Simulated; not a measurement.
**Nb⁴⁺ in [Kr] 4d1: an all-electron calculation**

What are the levels of the niobium ion Nb4+, how large are its shells, and how does its energy divide?

Program: a radial shooting solver on a logarithmic mesh, Libxc functionals. Level of theory: scalar-relativistic Kohn-Sham, PBE, spin-unpolarised, spherical densities, point nucleus. These are calculated values, not measurements, unless marked.

**1. Starting point**

```
element       : niobium (Z = 41)
charge        : +4
electrons     : 37
configuration : [Kr] 4d1
```

The outer shells:

Nb⁴⁺
```
[Kr] core
4d [↑ ][  ][  ][  ][  ]
```

**2. Self-consistent calculation**

Settings of this run:

```text
Z 41
configuration [Kr] 4d1
relativity scalar-relativistic
functional pbe,pbe
spin unpolarised
nucleus point
c 137.035999084
```

What does the calculation give?

As calculated:

```
                        quantity                value
                    total energy  -3816.58738 hartree
exchange-correlation share of it               3.07 %
                            −T/E               1.0297
          highest occupied level       4d, -43.418 eV
    most extended occupied level  4d, <r> = 1.61 bohr
 radius at density 0.001 e/bohr³            3.00 bohr
    maxima of the radial density                    3
         ionisation energy, NIST     50.573 (exp.) eV
```

The radial density shows 3 maxima for 4 occupied principal shells; where shells overlap, one shows as a shoulder or not at all. −T/E is 1.030: with relativity the kinetic term as defined here no longer equals −E. Minus the highest eigenvalue, 43.418 eV, is 86 % of the tabulated ionisation energy (50.573 eV); the potential of a semilocal functional falls off too fast, so its top eigenvalue is too shallow. Spin polarisation and multiplet splitting are left out.

**Sources of the measured values.**

NIST reports: ionisation energy of Nb⁴⁺ 50.5728 eV.

Cost: the run behind this needed 0.11 s (wall time) on one thread (processor not recorded).
